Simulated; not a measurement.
**AgI: response to strain**

Aim: deform AgI (equal xy, yz and zx engineering shear strains of -1 %) and compute stress, forces and field gradients with LAPW, PAW and all-electron datasets made for the crystal.

Program: an electronic-structure code. Level of theory: DFT PBEsol, scalar-relativistic. These are calculated values, not measurements.

### 1 The starting structure

It takes space group Fm-3m (No. 225, cubic). Conventional cell: a = 6.067 Å, b = 6.067 Å, c = 6.067 Å, α = 90.00°, β = 90.00°, γ = 90.00°. Ag (site symmetry m-3m) has 6 I at 3.03 Å as nearest neighbours. Around I (site symmetry m-3m) lie 6 Ag at 3.03 Å.

Structure file:

```
Ag I
1.0
     0.00000    3.03350    3.03350
     3.03350    0.00000    3.03350
     3.03350    3.03350    0.00000
Ag I
1 1
Direct
  0.00000 0.00000 0.00000
  0.50000 0.50000 0.50000
```

Atoms are numbered in the order of the input: Ag1, I2.

### 2 After the deformation

Space group Fm-3m before, R-3m after.

### 3 Full-potential LAPW

File input.yaml:

```yaml
crystal:
  lattice:
    - [-0.030335, 3.0183325, 3.0183325]
    - [3.0183325, -0.030335, 3.0183325]
    - [3.0183325, 3.0183325, -0.030335]
  atoms:
    - { symbol: Ag, position: [0.0, 0.0, 0.0] }
    - { symbol: I, position: [0.5, 0.5, 0.5] }
kpoints:
  mp_grid: { grid: [8, 8, 8] }
  band_path:
    path:
      - [0.0, 0.0, 0.0]
      - [0.5, 0.5, 0.5]
      - [0.2525443832, 0.5, 0.7474556168]
      - [-0.2525443832, 0.2525443832, 0.5]
      - [0.0, 0.0, 0.5]
      - [0.0, 0.0, 0.0]
      - [-0.3762721916, 0.0, 0.3762721916]
      - [0.0, 0.3762721916, 0.6237278084]
      - [0.0, 0.5, 0.5]
    npoints: 5
scf:
  occupations: { method: fermi_dirac, width: 0.01 }
hamiltonian:
  xc: pbesol
  pseudopotentials: { kind: all_electron, lapw: { basis_error: 0.00025 } }
output:
  forces: true
  stress: true
  eigenvalues: true
```

Launch:

```sh
$ dft run input.yaml --threads 1 --pin off --max-ram 3072MiB --backend cpu --events-out ev --progress --plain --runs-dir out
```

Output, shortened:

```text
LAPW: plane waves up to 7.919 Å⁻¹, error target 2.5e-4 eV per atom; small_component_spin mean_spin; Ag in spheres of 1.540 Å, 19 of its electrons in bands, Dirac shells []; I in spheres of 1.493 Å, 25 of its electrons in bands, Dirac shells []
[...]
Pseudopotentials: kind: all_electron
Pseudopotential: Ag, LAPW, valence charge 19, Koelling and Harmon's equation, gaussian nucleus
Pseudopotential: I, LAPW, valence charge 25, Koelling and Harmon's equation, gaussian nucleus
Functional definition: PBEsol
[...]
Crystal: 2 atoms, lattice volume = 55.825 Å³
Basis set: ecut = 238.9232897937527 eV, 459 PW (Γ), exchange–correlation at level 2
Bands: 27, of which v1, the nominal top of the filled ones, is band 22 counted from 1 (21 counted from 0)
Symmetry: 12 space group operations
Space group: R-3m (ITA 166), of the structure as read, at distance tolerance 3.8e-5 Å
k-points: 65 of 512
[...]
SCF iter   1: F=—  HF=-338149.675591 eV  |F-HF|=—  |Δ(HF+E_count)|=         —  Δρ=1.02e-2  dr2=1.11e-1  ethr=2.51e-4  ⟨swp⟩=3.0  Hψ=11675  notcnv=0
[...]
SCF iter   7: F=-338149.571859 eV  HF=-338149.571859 eV  |F-HF|=1.51e-9  |Δ(HF+E_count)|=   6.87e-9  Δρ=1.27e-6  dr2=7.04e-10  ethr=1.97e-10  ⟨swp⟩=2.7  Hψ=5147  notcnv=0
[...]
NSCF: frozen V_eff on 41 k-points
SCF converged after 7 iterations
Free energy (F): -338149.571859 eV
[...]
E sigma→0 (E₀):  -338149.571859 eV
Fermi energy:    11.408611 eV
[...]
--- Forces (eV/Å), atoms counted from 1 ---
  atom   1  Ag     0.00000000     0.00000000     0.00000000
  atom   2  I     -0.00000000     0.00000000     0.00000000
[...]
--- Stress (GPa, compression-positive) ---
       -1.700210       0.108317       0.108317
        0.108317      -1.700210       0.108317
        0.108317       0.108317      -1.700210
  P = ⅓ Tr σ = -1.7002 GPa (-17.002 kbar)
--- Band table (eV; the first three rows and the last of 65) ---
  k-point 0: bands = ["-163.6924", "-110.7578", "-110.7578", "-110.7535", "-79.4274", "-42.9695", "-42.9692", "-42.9692", "-33.6700", "-33.6700", "-33.6667", "-33.6667", "-33.6647", "-1.9927", "7.8169", "7.8169", "7.8585", "7.8585", "7.8753", "9.7010", "9.7010", "9.7933", "12.0404", [...]
[...]
```

It took 13 s on 1 thread of Intel Xeon 6975P-C (Granite Rapids), shared host; peak memory 0.51 GiB.

In short: pressure -1.70 GPa; gap 0.49 eV, indirect from L to F.

### 4 PAW on the default files

File input.yaml:

```yaml
crystal:
  lattice:
    - [-0.030335, 3.0183325, 3.0183325]
    - [3.0183325, -0.030335, 3.0183325]
    - [3.0183325, 3.0183325, -0.030335]
  atoms:
    - { symbol: Ag, position: [0.0, 0.0, 0.0] }
    - { symbol: I, position: [0.5, 0.5, 0.5] }
kpoints:
  mp_grid: { grid: [8, 8, 8] }
scf:
  occupations: { method: fermi_dirac, width: 0.01 }
hamiltonian:
  xc: pbesol
  pseudopotentials: { kind: paw }
output:
  forces: true
  stress: true
  eigenvalues: true
  efg: { contact_densities: true }
```

Launch:

```sh
$ dft run input.yaml --threads 1 --pin off --max-ram 3072MiB --backend cpu --events-out ev --progress --plain --runs-dir out
```

Output, shortened:

```text
Ag, I: output.efg is read without spin–orbit coupling, which moves field gradients at and beside such atoms by some per cent and up to a factor of two; PAW files take it under magnetization.noncollinear and magnetization.spin_orbit
[...]
Pseudopotentials: kind: paw
Pseudopotential: Ag, paw, valence charge 19, recommended cutoff 420 eV (normal)
Pseudopotential: I, paw, valence charge 17, recommended cutoff 420 eV (normal)
[... 1 set-up line as earlier in the session ...]
[...]
Crystal: 2 atoms, lattice volume = 55.825 Å³
Basis set: ecut = 420 eV, 1067 PW (Γ), exchange–correlation on 60×60×60 points (8 copies of the dense FFT grid, shifted against one another)
Bands: 22, of which v1, the nominal top of the filled ones, is band 18 counted from 1 (17 counted from 0)
[... 2 set-up lines as earlier in the session ...]
k-points: 65 of 512
[...]
SCF converged after 6 iterations
Free energy (F): -14954.806984 eV
[...]
E sigma→0 (E₀):  -14954.806984 eV
Fermi energy:    9.807499 eV
[...]
--- Forces (eV/Å), atoms counted from 1 ---
  atom   1  Ag     0.00000000     0.00000000    -0.00000000
  atom   2  I     -0.00000000     0.00000000    -0.00000000
[...]
--- Stress (GPa, compression-positive) ---
       -1.707951       0.108480       0.108480
        0.108480      -1.707951       0.108480
        0.108480       0.108480      -1.707951
  P = ⅓ Tr σ = -1.7080 GPa (-17.080 kbar)
--- PAW observables at the nuclei: V_zz in 10²¹ V/m², potentials from the cell's mean, atoms counted from 1 ---
  atom   1  Ag V_zz =    +0.174624   η = 0.0000   by run symmetry: allowed
            electrostatic potential = -7476.671469 V   contact ρ = 946949.680413 e/Å³
  atom   2  I  V_zz =    -1.688166   η = 0.0000   by run symmetry: allowed
            electrostatic potential = -8890.396554 V   contact ρ = 1601691.758305 e/Å³
--- Band table (eV; the first three rows and the last of 65) ---
[... band rows left out ...]
[...]
```

Run time: 3.1 s. Hardware: 1 thread of Intel Xeon 6975P-C (Granite Rapids), shared host; peak memory 0.49 GiB.

In short: pressure -1.71 GPa; gap on the k mesh 0.49 eV; Vzz Ag1 0.17 (η = 0.00), I2 -1.69 (η = 0.00) (10²¹ V/m²).

### 5 All-electron PAW on datasets made for the crystal

input.yaml, as its differences from that of step 4:

```diff
@@ -14,3 +14,3 @@
   xc: pbesol
-  pseudopotentials: { kind: paw }
+  pseudopotentials: { kind: all_electron, datasets: crystal }
 output:
```

Launch:

```sh
$ dft run input.yaml --threads 1 --pin off --max-ram 3072MiB --backend cpu --events-out ev --progress --plain --runs-dir out
```

Output, shortened:

```text
[...]
Ag, I: output.efg is read without spin–orbit coupling, which moves field gradients at and beside such atoms by some per cent and up to a factor of two; PAW files take it under magnetization.noncollinear and magnetization.spin_orbit
[...]
[... 1 set-up line as earlier in the session ...]
Pseudopotential: Ag, paw, valence charge 19, recommended cutoff 240 eV (normal), Koelling and Harmon's equation, gaussian nucleus
Pseudopotential: I, paw, valence charge 17, recommended cutoff 240 eV (normal), Koelling and Harmon's equation, gaussian nucleus
[... 1 set-up line as earlier in the session ...]
[...]
Crystal: 2 atoms, lattice volume = 55.825 Å³
Basis set: ecut = 240 eV, 495 PW (Γ), exchange–correlation on 48×48×48 points (8 copies of the dense FFT grid, shifted against one another)
Bands: 13, of which v1, the nominal top of the filled ones, is band 9 counted from 1 (8 counted from 0)
[...]
  atom   1  Ag     0.00000000     0.00000000    -0.00000000
  atom   2  I      0.00000000     0.00000000     0.00000000
[...]
--- Stress (GPa, compression-positive) ---
       -1.700758       0.108296       0.108296
        0.108296      -1.700758       0.108296
        0.108296       0.108296      -1.700758
  P = ⅓ Tr σ = -1.7008 GPa (-17.008 kbar)
  It holds what live shells' own plane waves past their cutoff add
--- PAW observables at the nuclei: V_zz in 10²¹ V/m², potentials from the cell's mean, atoms counted from 1 ---
  atom   1  Ag V_zz =    +0.177335   η = 0.0000   by run symmetry: allowed
            electrostatic potential = -7474.726730 V   contact ρ = 946943.334216 e/Å³
  atom   2  I  V_zz =    -1.693511   η = 0.0000   by run symmetry: allowed
            electrostatic potential = -8888.388421 V   contact ρ = 1601485.843841 e/Å³
--- Band table (eV; the first three rows and the last of 65) ---
  k-point 0: bands = ["-1.9927", "7.8168", "7.8168", "7.8585", "7.8585", "7.8753", "9.7009", "9.7009", "9.7933", "12.0404", "19.2026"]
[...]
```

It took 5.5 s on 1 thread of Intel Xeon 6975P-C (Granite Rapids), shared host; peak memory 0.55 GiB.

Result: pressure -1.70 GPa; gap on the k mesh 0.49 eV; Vzz Ag1 0.18 (η = 0.00), I2 -1.69 (η = 0.00) (10²¹ V/m²).

### 6 Stress and forces compared

Stress (GPa, compression positive):

```
          method     xx     yy     zz    yz    xz    xy
            LAPW  -1.70  -1.70  -1.70  0.11  0.11  0.11
             PAW  -1.71  -1.71  -1.71  0.11  0.11  0.11
crystal datasets  -1.70  -1.70  -1.70  0.11  0.11  0.11
```

| method | pressure (GPa) | gap on the k mesh (eV) | Vzz Ag1 (10²¹ V/m²) | Vzz I2 (10²¹ V/m²) | SCF cycles, all passes |
| --- | --- | --- | --- | --- | --- |
| LAPW | -1.70 | 0.49 | – | – | 7 |
| PAW | -1.71 | 0.49 | 0.17 | -1.69 | 6 |
| crystal datasets | -1.70 | 0.49 | 0.18 | -1.69 | 8 |

### 7 Results

```
                                 quantity                                              value
                                 pressure  LAPW -1.70, PAW -1.71, crystal datasets -1.70 GPa
largest shear or deviatoric stress (LAPW)                                           0.11 GPa
```

In words: The largest part of the stress beyond the pressure is 0.11 GPa in size; the atoms are carried along and not relaxed. No run of the undeformed cell stands beside it, so the pressure holds what the given cell had before the change. PAW: stress within 0.01 GPa of LAPW. Crystal datasets: stress within 0.01 GPa of LAPW. Spin-orbit coupling is left out, though the cell holds I; in elements this heavy it can shift bands and gaps by tenths of an eV.

The gaps are Kohn-Sham values of a semilocal functional, not quasiparticle or optical gaps. Such gaps usually fall short of the measured ones; spin-orbit coupling, left out here, narrows gaps with I, so the two errors partly cancel.
